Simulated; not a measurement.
# ZrTi2N3: one candidate of a structure search, part 2 of 4

Where does this trial cell of ZrTi2N3 go when cell and atoms are let free?

DFT PBE, scalar-relativistic, plane waves, PAW. The steps go on from the part before.

## Step 3: Rough relaxation on the coarse mesh

Input file input.yaml:

```yaml
crystal:
  lattice:
    - [3.24269166, 0.0, 0.0]
    - [-1.62134583, 2.80825335, 0.0]
    - [0.0, 0.0, 16.75703673]
  atoms:
    - { symbol: Zr, position: [0.33333333, 0.66666667, 0.25] }
    - { symbol: Zr, position: [0.66666667, 0.33333333, 0.75] }
    - { symbol: Ti, position: [0.33333333, 0.66666667, 0.91666667], spin: 1.0 }
    - { symbol: Ti, position: [0.33333333, 0.66666667, 0.58333333], spin: 1.0 }
    - { symbol: Ti, position: [0.66666667, 0.33333333, 0.08333333], spin: 1.0 }
    - { symbol: Ti, position: [0.66666667, 0.33333333, 0.41666667], spin: 1.0 }
    - { symbol: "N", position: [0.0, 0.0, 0.83333333] }
    - { symbol: "N", position: [0.0, 0.0, 0.16666667] }
    - { symbol: "N", position: [0.0, 0.0, 0.5] }
    - { symbol: "N", position: [0.0, 0.0, 0.0] }
    - { symbol: "N", position: [0.0, 0.0, 0.33333333] }
    - { symbol: "N", position: [0.0, 0.0, 0.66666667] }
basis:
  ecutwfc: 420
kpoints:
  mp_grid: { grid: [6, 6, 1] }
hamiltonian:
  xc: pbe
scf:
  occupations: { method: gaussian, width: 0.1 }
  lower_state_search: "off"
output:
  forces: true
  stress: true
  eigenvalues: true
  populations: true
magnetization:
  spin_polarized: true
relax:
  adjacent_minimum: "off"
  f_tol: 0.04
  max_steps: 70
  cell: { stress_tol: 0.4 }
```

Run with:

```console
dft run input.yaml --threads 1 --pin off --max-ram 2560MiB --backend cpu --events-out ev --progress --plain --runs-dir out
```

Log:

```text
Warning: RAYON_NUM_THREADS=1 ignored (pool sized by the plan → 1); use --threads N
Engine: dft, x86_64-unknown-linux-gnu
Pseudopotentials: kind: paw
Pseudopotential: Zr, paw, valence charge 12, recommended cutoff 420 eV (normal), Zr.paw
Pseudopotential: Ti, paw, valence charge 12, recommended cutoff 420 eV (normal), Ti.paw
Pseudopotential: N, paw, valence charge 5, recommended cutoff 420 eV (normal), N.paw
Functional definition: PBE
  parameter kappa = 0.804
  parameter beta = 0.06672455060314922
  exchange = pbe_x(kappa = kappa, mu = beta*pi^2/3)
  correlation = pbe_c(beta = beta)
Crystal: 12 atoms, lattice volume = 152.595 Å³
Basis set: ecut = 420 eV, 3057 PW (Γ), exchange–correlation on 48×48×240 points (8 copies of the dense FFT grid, shifted against one another)
Bands: 65, of which v1, the nominal top of the filled ones, is band 51 counted from 1 (50 counted from 0)
Symmetry: 24 space group operations
Space group: P63/mmc (ITA 194), of the structure as read, at distance tolerance 5.3e-5 Å
Magnetic group: BNS 194.263 (UNI 1493), of the structure as read, at distance tolerance 5.3e-5 Å
k-points: 7 of 36
Non-local potential: Zr, projectors of the file, l = 0: 3, l = 1: 2, l = 2: 2, l = 3: 2
Non-local potential: Ti, projectors of the file, l = 0: 3, l = 1: 2, l = 2: 3, l = 3: 1
Non-local potential: N, projectors of the file, l = 0: 2, l = 1: 2, l = 2: 1
PAW form: soft (Blöchl's): semilocal exchange-correlation on the pseudo side does not see the compensation charge
PAW one-centre angular grid: Zr, 590 points (default); XC on 64 Gauss nodes
PAW one-centre angular grid: Ti, 590 points (default); XC on 64 Gauss nodes
PAW one-centre angular grid: N, 110 points (default); XC on 64 Gauss nodes
Initial density: superposition of atomic densities (chi_scale 0.1, normalization cell, long waves kept (reshape's long-wave potential 0.36 eV rms))
Starting moments: Σ|m| = 4 μB on 4 of 12 sites
Initial wavefunctions: pseudopotential atomic-orbital guess
Functional: x = pbe(κ = 0.804, μ = 0.2195149727645171), c = pbe(β = 0.06672455060314922)
SCF iter   1: F=—  HF=-20688.697245 eV  |F-HF|=—  |Δ(HF+E_count)|=         —  Δρ=6.67e-2 (↑6.67e-2 ↓2.92e-2)  dr2=3.91e1  dr2_m=1.62e0  M=1.114 μB ∫|m|=1.540 μB  β_m=0.30  ethr=3.10e-3  ⟨swp⟩=4.6  Hψ=3318  notcnv=0
preconditioner: auto → Kerker (q_TF=auto, 2.551 Å⁻¹)  [metal: Δε(μ)=0.066 eV  Ē_g=8.116 eV  σ=0.100 eV  W_gap=0.35  n_scr=54 (ndim 8)  ℏωp=22.1 eV  f_vac=0.000  D(μ)=6.74/eV (n_scr^D=68)]
spin=Collinear: Kerker preconditioning applied to the charge; magnetization (m = ρ↑ − ρ↓) channel mixes plain (no charge-response kernel on spin).
SCF iter   2: F=—  HF=-20686.400871 eV  |F-HF|=—  |Δ(HF+E_count)|=    2.30e0  Δρ=3.67e-2 (↑3.67e-2 ↓2.53e-2)  dr2=1.22e1  dr2_m=8.87e-1  M=0.640 μB ∫|m|=1.522 μB  β_m=0.30  ethr=3.10e-3  ⟨swp⟩=3.4  Hψ=1567  notcnv=0  defer=82
SCF iter   3: F=—  HF=-20685.945847 eV  |F-HF|=—  |Δ(HF+E_count)|=   4.55e-1  Δρ=2.54e-2 (↑1.37e-2 ↓2.54e-2)  dr2=9.96e-1  dr2_m=3.41e-1  M=0.898 μB ∫|m|=1.661 μB  β_m=0.30  ethr=3.10e-3  ⟨swp⟩=2.9  Hψ=1317  notcnv=0  defer=87
SCF iter   4: F=—  HF=-20685.960068 eV  |F-HF|=—  |Δ(HF+E_count)|=   1.42e-2  Δρ=1.95e-2 (↑1.95e-2 ↓1.18e-2)  dr2=1.92e0  dr2_m=2.68e-1  M=0.671 μB ∫|m|=1.369 μB  β_m=0.30  ethr=9.77e-4  ⟨swp⟩=3.3  Hψ=1566  notcnv=0  defer=85
SCF iter   5: F=—  HF=-20685.955554 eV  |F-HF|=—  |Δ(HF+E_count)|=   4.51e-3  Δρ=1.74e-2 (↑6.81e-3 ↓1.74e-2)  dr2=1.49e0  dr2_m=1.24e-1  M=0.690 μB ∫|m|=1.375 μB  β_m=0.30  ethr=9.77e-4  ⟨swp⟩=3.1  Hψ=1417  notcnv=0  defer=77
SCF iter   6: F=—  HF=-20685.874680 eV  |F-HF|=—  |Δ(HF+E_count)|=   8.09e-2  Δρ=1.08e-2 (↑1.08e-2 ↓6.87e-3)  dr2=1.20e-1  dr2_m=1.05e-1  M=0.540 μB ∫|m|=1.134 μB  β_m=0.30  ethr=9.77e-4  ⟨swp⟩=2.4  Hψ=1239  notcnv=0  defer=80
SCF iter   7: F=—  HF=-20685.882207 eV  |F-HF|=—  |Δ(HF+E_count)|=   7.53e-3  Δρ=7.66e-3 (↑7.66e-3 ↓6.25e-3)  dr2=2.69e-2  dr2_m=6.68e-2  M=0.479 μB ∫|m|=1.022 μB  β_m=0.30  ethr=1.18e-4  ⟨swp⟩=2.0  Hψ=1112  notcnv=0  defer=86
SCF iter   8: F=—  HF=-20685.894570 eV  |F-HF|=—  |Δ(HF+E_count)|=   1.24e-2  Δρ=6.92e-3 (↑6.92e-3 ↓4.57e-3)  dr2=5.15e-2  dr2_m=4.52e-2  M=0.422 μB ∫|m|=0.912 μB  β_m=0.30  ethr=2.64e-5  ⟨swp⟩=1.5  Hψ=937  notcnv=0  defer=86
Mixer restart at iter 8: flushing history
spin-set hold released at iteration 8 (site moments contracting): the magnetisation degrees of freedom join the quasi-Newton model from the next iteration; the mixer history was flushed
SCF iter   9: F=—  HF=-20685.899337 eV  |F-HF|=—  |Δ(HF+E_count)|=   4.77e-3  Δρ=4.66e-3 (↑4.66e-3 ↓4.47e-3)  dr2=6.36e-3  dr2_m=2.90e-2  M=0.386 μB ∫|m|=0.831 μB  β_m=0.65  ethr=2.64e-5  ⟨swp⟩=1.7  Hψ=947  notcnv=0  defer=86
SCF iter  10: F=—  HF=-20685.915334 eV  |F-HF|=—  |Δ(HF+E_count)|=   1.60e-2  Δρ=3.96e-3 (↑3.96e-3 ↓9.75e-4)  dr2=4.22e-2  dr2_m=7.19e-3  M=0.268 μB ∫|m|=0.572 μB  β_m=0.67  ethr=6.23e-6  ⟨swp⟩=2.1  Hψ=1431  notcnv=0  defer=86
SCF iter  11: F=—  HF=-20685.917212 eV  |F-HF|=—  |Δ(HF+E_count)|=   1.88e-3  Δρ=1.00e-3 (↑4.98e-4 ↓1.00e-3)  dr2=1.01e-3  dr2_m=7.06e-4  M=0.169 μB ∫|m|=0.350 μB  β_m=0.75  ethr=6.23e-6  ⟨swp⟩=2.1  Hψ=1375  notcnv=0  defer=86
SCF iter  12: F=—  HF=-20685.918474 eV  |F-HF|=—  |Δ(HF+E_count)|=   1.26e-3  Δρ=4.65e-4 (↑4.65e-4 ↓3.87e-4)  dr2=7.52e-5  dr2_m=2.38e-4  M=0.115 μB ∫|m|=0.235 μB  β_m=0.88  ethr=9.92e-7  ⟨swp⟩=2.3  Hψ=1244  notcnv=0  defer=80
SCF iter  13: F=—  HF=-20685.919238 eV  |F-HF|=—  |Δ(HF+E_count)|=   7.64e-4  Δρ=2.07e-4 (↑2.07e-4 ↓1.77e-4)  dr2=2.74e-5  dr2_m=4.62e-5  M=0.052 μB ∫|m|=0.103 μB  β_m=0.94  ethr=7.38e-8  ⟨swp⟩=2.9  Hψ=1810  notcnv=0  defer=80
SCF iter  14: F=—  HF=-20685.919383 eV  |F-HF|=—  |Δ(HF+E_count)|=   1.45e-4  Δρ=1.17e-4 (↑1.08e-4 ↓1.17e-4)  dr2=2.47e-5  dr2_m=1.50e-5  M=0.026 μB ∫|m|=0.053 μB  β_m=0.97  ethr=2.69e-8  ⟨swp⟩=2.6  Hψ=1604  notcnv=0  defer=80
SCF iter  15: F=—  HF=-20685.919439 eV  |F-HF|=—  |Δ(HF+E_count)|=   5.60e-5  Δρ=6.65e-5 (↑1.73e-5 ↓6.65e-5)  dr2=2.57e-5  dr2_m=1.69e-6  M=0.007 μB ∫|m|=0.015 μB  β_m=0.93  ethr=2.42e-8  ⟨swp⟩=2.3  Hψ=1487  notcnv=0  defer=80
SCF iter  16: F=—  HF=-20685.919443 eV  |F-HF|=—  |Δ(HF+E_count)|=   3.14e-6  Δρ=1.97e-5 (↑1.97e-5 ↓1.30e-5)  dr2=1.10e-6  dr2_m=3.22e-7  M=-0.004 μB ∫|m|=0.007 μB  β_m=0.94  ethr=2.42e-8  ⟨swp⟩=2.5  Hψ=1512  notcnv=0  defer=80
iter 17 did not close the SCF: its close was put off for a magnetic moment that had not settled (scf_convergence_deferred on its scf_iter line)
SCF iter  17: F=-20685.919443 eV  HF=-20685.919444 eV  |F-HF|=5.13e-8  |Δ(HF+E_count)|=   8.74e-7  Δρ=2.92e-6 (↑2.78e-6 ↓2.92e-6)  dr2=7.09e-8  dr2_m=7.01e-9  M=-0.000 μB ∫|m|=0.000 μB  β_m=0.97  ethr=9.80e-11  ⟨swp⟩=10.4  Hψ=4417  notcnv=0
iter 18 did not close the SCF: its close was put off for a magnetic moment that had not settled (scf_convergence_deferred on its scf_iter line)
SCF iter  18: F=-20685.919443 eV  HF=-20685.919444 eV  |F-HF|=3.18e-8  |Δ(HF+E_count)|=  3.64e-12  Δρ=1.59e-6 (↑9.04e-7 ↓1.59e-6)  dr2=3.39e-8  dr2_m=7.99e-10  M=0.000 μB ∫|m|=0.000 μB  β_m=0.93  ethr=6.95e-11  ⟨swp⟩=2.0  Hψ=2593  notcnv=0
iter 19 did not close the SCF: its close was put off for a magnetic moment that had not settled (scf_convergence_deferred on its scf_iter line)
SCF iter  19: F=-20685.919444 eV  HF=-20685.919444 eV  |F-HF|=3.89e-10  |Δ(HF+E_count)|=   1.80e-9  Δρ=5.19e-7 (↑5.19e-7 ↓3.55e-7)  dr2=8.16e-10  dr2_m=2.16e-10  M=-0.000 μB ∫|m|=0.000 μB  β_m=0.96  ethr=3.32e-11  ⟨swp⟩=1.7  Hψ=2188  notcnv=0
SCF iter  20: F=-20685.919444 eV  HF=-20685.919444 eV  |F-HF|=2.11e-10  |Δ(HF+E_count)|=   1.09e-9  Δρ=1.57e-7 (↑1.57e-7 ↓1.41e-7)  dr2=2.37e-10  dr2_m=5.39e-12  M=0.000 μB ∫|m|=0.000 μB  ethr=1.00e-12  ⟨swp⟩=1.0  Hψ=2452  notcnv=0
WARN: the starting moments were not kept: the SCF closed with an absolute magnetisation of 1.3e-5 μB, where they sum to 4 μB in size (4 sites). That is at most 0.1 of that sum. Measured as dr2_m measures the in/out step, that magnetisation stands 9.1e-12 eV from none, at or under the dr2_threshold of 1.0e-7 eV: it is no larger than a step whose dr2_m would equal this threshold. The system may hold no moment; this SCF shows only that its start led to no more than that. To try another start: raise the starting moments (crystal.atoms[].spin, magnetization.per_species, magnetization.initial_magnetization, or on a non-collinear deck that types none of these the spinor_matrix: blocks that start its atoms; where the total moment is fixed, keep their sum and leave initial_magnetization as it is; typed ones take the place of any that the run laid by itself, positive ones on a crystal's lanthanoids without a Hubbard term where scf.initial_density.shell_occupations: [] is typed) or, if the notice of its spin-set hold's release reads "site moments contracting" or "site moments show no strong build", lengthen the hold (scf.mixing.spin_hold: { on: { confirm: 4 } }). Each may lead to a state that holds a moment. A second SCF, from the converged charge density, with the starting moments and any scf.initial_density.shell_occupations laid on it anew, would have followed, and was not run: the deck does not ask for one (magnetization.retry_lost_moments is false, the default). To let it run, set magnetization.retry_lost_moments: true and run the deck again, where that key's refused combinations let it; where memory then withholds it, that run's warning says so.
SCF 1 converged in 20 iterations: F = -20685.919444 eV  dr2 = 2.37e-10
relax step   1: F+E_penalty+E_count = -20685.91944351 eV  Δ(F+E_penalty+E_count) = +0.000e0 eV  max|allowed force component| = 6.716e-1 eV/Å  Δτ_max = 0.0000 Å  P = -32.089 GPa  Ω = 152.595 Å³  (20 SCF iters, dr2 threshold 1.00e-7 eV, accepted)
[... from here on, the SCF cycles and remarks between the steps are left out ...]
relax step   2: F+E_penalty+E_count = -20689.01303242 eV  Δ(F+E_penalty+E_count) = -3.094e0 eV  max|allowed force component| = 9.241e-1 eV/Å  Δτ_max = 0.0344 Å  P = -11.430 GPa  Ω = 132.536 Å³  energy of the carried Pulay correction = +4.893e-2 eV  (11 SCF iters, dr2 threshold 1.20e-6 eV, accepted)
relax step   3: F+E_penalty+E_count = -20689.33012269 eV  Δ(F+E_penalty+E_count) = -3.171e-1 eV  max|allowed force component| = 5.296e-1 eV/Å  Δτ_max = 0.0922 Å  P = +6.666 GPa  Ω = 122.407 Å³  energy of the carried Pulay correction = +7.636e-2 eV  (9 SCF iters, dr2 threshold 1.20e-6 eV, accepted)
relax step   4: F+E_penalty+E_count = -20689.42636045 eV  Δ(F+E_penalty+E_count) = -9.624e-2 eV  max|allowed force component| = 1.931e-2 eV/Å  Δτ_max = 0.0294 Å  P = +0.114 GPa  Ω = 125.433 Å³  energy of the carried Pulay correction = +6.796e-2 eV  (10 SCF iters, dr2 threshold 1.20e-6 eV, accepted)
relax step   5: F+E_penalty+E_count = -20689.43040829 eV  Δ(F+E_penalty+E_count) = -4.048e-3 eV  max|allowed force component| = 3.344e-2 eV/Å  Δτ_max = 0.0016 Å  P = +0.023 GPa  Ω = 125.523 Å³  energy of the carried Pulay correction = +6.771e-2 eV  (7 SCF iters, dr2 threshold 1.20e-6 eV, accepted)
relax step   6: F+E_penalty+E_count = -20689.40087989 eV  Δ(F+E_penalty+E_count) = +2.953e-2 eV  max|allowed force component| = 3.363e-2 eV/Å  Δτ_max = 0.0000 Å  P = -0.357 GPa  Ω = 125.523 Å³  stress off target by 5.21e-1 GPa  SCF on the basis re-selected at this cell (its energy is not comparable with the rows above)  (7 SCF iters)
relax step   7: F+E_penalty+E_count = -20689.40190774 eV  Δ(F+E_penalty+E_count) = -1.028e-3 eV  max|allowed force component| = 5.920e-4 eV/Å  Δτ_max = 0.0018 Å  P = -0.001 GPa  Ω = 125.335 Å³  energy of the carried Pulay correction = +5.120e-4 eV  (7 SCF iters, dr2 threshold 6.80e-7 eV, accepted)
relax step   8: F+E_penalty+E_count = -20689.40166038 eV  Δ(F+E_penalty+E_count) = +2.474e-4 eV  max|allowed force component| = 5.956e-4 eV/Å  Δτ_max = 0.0000 Å  P = -0.005 GPa  Ω = 125.335 Å³  stress off target by 7.40e-3 GPa  SCF on the basis re-selected at this cell (its energy is not comparable with the rows above)  (3 SCF iters)
basis re-selected at this cell: Δ(F+E_penalty+E_count) = +2.474e-4 eV, ΔP = -0.004 GPa vs the last step (what re-selecting the basis moved, of the pressure what is left beyond the Pulay correction that the steps carried, after the strain that the cell walked since its last selection, with what the two solves' SCF thresholds leave and, on support functions, any second-order correction that the steps lacked; it is no measure of the basis error at this ecutwfc). This SCF's stress stands 7.40e-3 GPa from its target on what of the cell is left free (relax.cell.stress_tol is 4.00e-1 GPa) and its largest allowed force component is 5.96e-4 eV/Å (relax.f_tol is 4.00e-2 eV/Å): within both
SCF converged after 3 iterations
Magnetization: 0.0000 μB (51.0000 up, 51.0000 down)
Absolute magnetization: 0.0000 μB (∫|ρ↑−ρ↓|, with the PAW one-centre terms)
Spin contamination: 0.0000 ħ² per cell (⟨S²⟩ above its minimum at these occupations)
Per-site moments (μB) at R_I (Å): [(-1.472365504535039e-6, 0.9272298660619904), (-1.4723655046306187e-6, 0.9272298660619918), (2.9315757114037168e-6, 0.890368491671114), (2.93157571140297e-6, 0.890368491671114), (2.931575711256748e-6, 0.8903684916711141), (2.93157571124513e-6, 0.8903684916711151), (-4.0453382189319166e-7, 0.890368491671114), (-4.045338218828116e-7, 0.8903684916711141), (-9.79084079387113e-7, 0.8909406369989685), (-9.790840794494226e-7, 0.8909406369989685), (-4.045338219335785e-7, 0.8903684916711151), (-4.0453382193639516e-7, 0.890368491671114)]
Free energy (F): -20689.401660 eV
Harris-Foulkes:  -20689.401660 eV  (|F-HF|=1.89e-9)
Internal energy: -20689.390750 eV  (E = F + TS)
E sigma→0 (E₀):  -20689.396205 eV
Entropy (-TS):   -0.010911 eV (-0.909 meV/atom)
Fermi energy:    16.935492 eV
--- Per-component energies (eV) ---
  E_band       = -429.374401
  E_kinetic    = 2559.843123
  E_local      = -4525.270269  (includes V_loc(G=0)·N_el)
  E_nonlocal   = 451.400956
  E_hartree    = 1690.650673
  E_xc         = -1087.366738
  E_vxc        = -1346.770446  (∫ρ·V_xc dr)
  E_paw        = -10856.056773  (= ΣΔE_a)
  E_vpaw       = -949.879829  (= ΣTr[D̂ρ^β])
  E_aug_tail   = 0.000923  (compensation charges beyond the density's cutoff)
  E_ewald      = -8922.592646
  E_smearing   = -0.010911  (= −TS)
  E_closure    = -0.000000  (closes the sum)
  Σ components = -20689.401660   (vs F -20689.401660, Δ=0.00e0)
--- Forces (eV/Å), atoms counted from 1 ---
  atom   1  Zr    -0.00000000     0.00000000     0.00000000
  atom   2  Zr    -0.00000000    -0.00000000    -0.00000000
  atom   3  Ti     0.00000000     0.00000000    -0.00059562
  atom   4  Ti     0.00000000     0.00000000     0.00059562
  atom   5  Ti    -0.00000000    -0.00000000     0.00059562
  atom   6  Ti     0.00000000    -0.00000000    -0.00059562
  atom   7  N     -0.00000000     0.00000000    -0.00025390
  atom   8  N     -0.00000000    -0.00000000     0.00025390
  atom   9  N     -0.00000000    -0.00000000     0.00000000
  atom  10  N     -0.00000000     0.00000000    -0.00000000
  atom  11  N     -0.00000000    -0.00000000    -0.00025390
  atom  12  N      0.00000000     0.00000000     0.00025390
  max |Σ_I F_I| component: 4.77e-17 eV/Å
--- Stress (GPa, compression-positive) ---
       -0.003256       0.000000      -0.000000
        0.000000      -0.003256       0.000000
       -0.000000       0.000000      -0.007396
  P = ⅓ Tr σ = -0.0046 GPa (-0.046 kbar)
--- Band table (eV; the first three rows and the last of 14) ---
  k-point 0 ↑: bands = ["-40.7860", "-40.7860", "-40.7520", "-40.7520", "-32.1835", "-32.1835", "-17.2383", "-17.2316", "-16.9893", "-16.9820", "-16.8352", "-16.8352", "-16.8352", "-16.8352", "-16.8157", "-16.8157", "-16.8157", "-16.8157", "-10.5793", "-10.5774", "-9.6396", "-9.6396", "-9.6396", "-9.6396", "0.3454", "0.8210", "0.9480", "2.0470", "2.2350", "2.9485", "9.1878", "10.4021", "10.4672", "12.6918", "12.6918", "12.8114", "12.8114", "12.8818", "12.8818", "13.0458", "13.1428", "13.3315", "13.3315", "13.4441", "13.4441", "13.8882", "13.8882", "15.7602", "16.0571", "17.0229", "17.0229", "17.5590", "17.5590", "17.5892", "17.9302", "17.9308", "17.9308", "18.0196", "18.0196", "18.0199", "18.0199", "18.3962", "18.5540", "18.5623", "18.6546"]
[... 3 lines left out ...]
--- Relaxed structure (6 steps of the walk, 6 accepted, 2 SCFs on fresh bases) ---
  F+E_penalty+E_count = -20689.40166038 eV   max|allowed force component| = 5.956e-4 eV/Å   (the final SCF, on the basis selected at the relaxed cell)
  cell:  # Å, volume = 125.3345 Å³
    - [3.024086118203454, 2.921727856818763e-35, 0.0]
    - [-1.512043059101727, 2.6189354015960618, 0.0]
    - [0.0, 0.0, 15.825293146640204]
  atoms:
    - { symbol: Zr, position: [0.33333333333333337, 0.6666666666666667, 0.25] }
    - { symbol: Zr, position: [0.6666666666666665, 0.33333333333333337, 0.75] }
    - { symbol: Ti, position: [0.33333333333333337, 0.6666666666666667, 0.9196564104418472] }
    - { symbol: Ti, position: [0.33333333333333337, 0.6666666666666667, 0.5803435895581527] }
    - { symbol: Ti, position: [0.6666666666666665, 0.33333333333333337, 0.08034358955815277] }
    - { symbol: Ti, position: [0.6666666666666665, 0.33333333333333337, 0.4196564104418472] }
    - { symbol: N, position: [5.790475031040332e-33, -3.107555513611829e-32, 0.8394617967152556] }
    - { symbol: N, position: [1.0229726801403488e-32, 1.8348529489906605e-32, 0.16053820328474447] }
    - { symbol: N, position: [4.180444589962267e-33, 3.7950568372502245e-33, 0.5] }
    - { symbol: N, position: [1.112536805568266e-32, 1.26563014270573e-32, 1.3802945424681555e-19] }
    - { symbol: N, position: [-2.8454710261843095e-32, 4.760978218246529e-32, 0.33946179671525534] }
    - { symbol: N, position: [-2.3629857417135203e-32, -5.44388365828331e-32, 0.6605382032847443] }
--- Löwdin populations: 12 sites ---
  site symbol       q [e]    m [muB]
     0     Zr     11.3188    -0.0000
     1     Zr     11.3188    -0.0000
     2     Ti     11.1451     0.0000
     3     Ti     11.1451     0.0000
     4     Ti     11.1451     0.0000
     5     Ti     11.1451     0.0000
     6      N      5.7036    -0.0000
     7      N      5.7036    -0.0000
     8      N      5.7615    -0.0000
     9      N      5.7615    -0.0000
    10      N      5.7036    -0.0000
    11      N      5.7036    -0.0000
  spilling = 0.004359 (of n_electrons = 102.000000)
```

Wall time 86 s (1 thread of Intel Xeon Platinum 8375C at 2.90GHz (Ice Lake), shared host); peak memory 0.62 GiB.

Relaxation path:

```csv
step,energy from step 1 (eV/cell),largest force component (eV/Å),pressure (GPa),volume (Å³)
1,0.0000,0.6716,-32.09,152.59
2,-3.0936,0.9241,-11.43,132.54
3,-3.4107,0.5296,6.67,122.41
4,-3.5069,0.0193,0.11,125.43
5,-3.5110,0.0334,0.02,125.52
6,-3.4814,0.0336,-0.36,125.52
7,-3.4825,0.0006,0.00,125.33
8,-3.4822,0.0006,0.00,125.33
```

Step 1 is the start. Steps 6, 8 each repeat the geometry before them on a plane-wave basis chosen anew, so the energy can jump there without any move.

|  | before | after | change |
| --- | --- | --- | --- |
| a (Å) | 3.243 | 3.024 | -6.7 % |
| b (Å) | 3.243 | 3.024 | -6.7 % |
| c (Å) | 16.757 | 15.825 | -5.6 % |
| volume (Å³/atom) | 12.72 | 10.44 | -17.9 % |
| shortest distance (Å) | 2.336 | 2.158 | -7.6 % |
| space group (0.01 Å) | P6_3/mmc | P6_3/mmc | same |

The run keeps the 24 symmetry operations of the start, so it could not have lowered the symmetry.

Per atom:

```csv
atom,Löwdin electrons
Zr1,11.32
Zr2,11.32
Ti3,11.14
Ti4,11.14
Ti5,11.14
Ti6,11.14
N7,5.70
N8,5.70
N9,5.76
N10,5.76
N11,5.70
N12,5.70
```

The Löwdin counts miss 0.44 of the 102 electrons, which the atomic orbitals do not span, so they are no charges.

(Continued in part 3 of 4.)
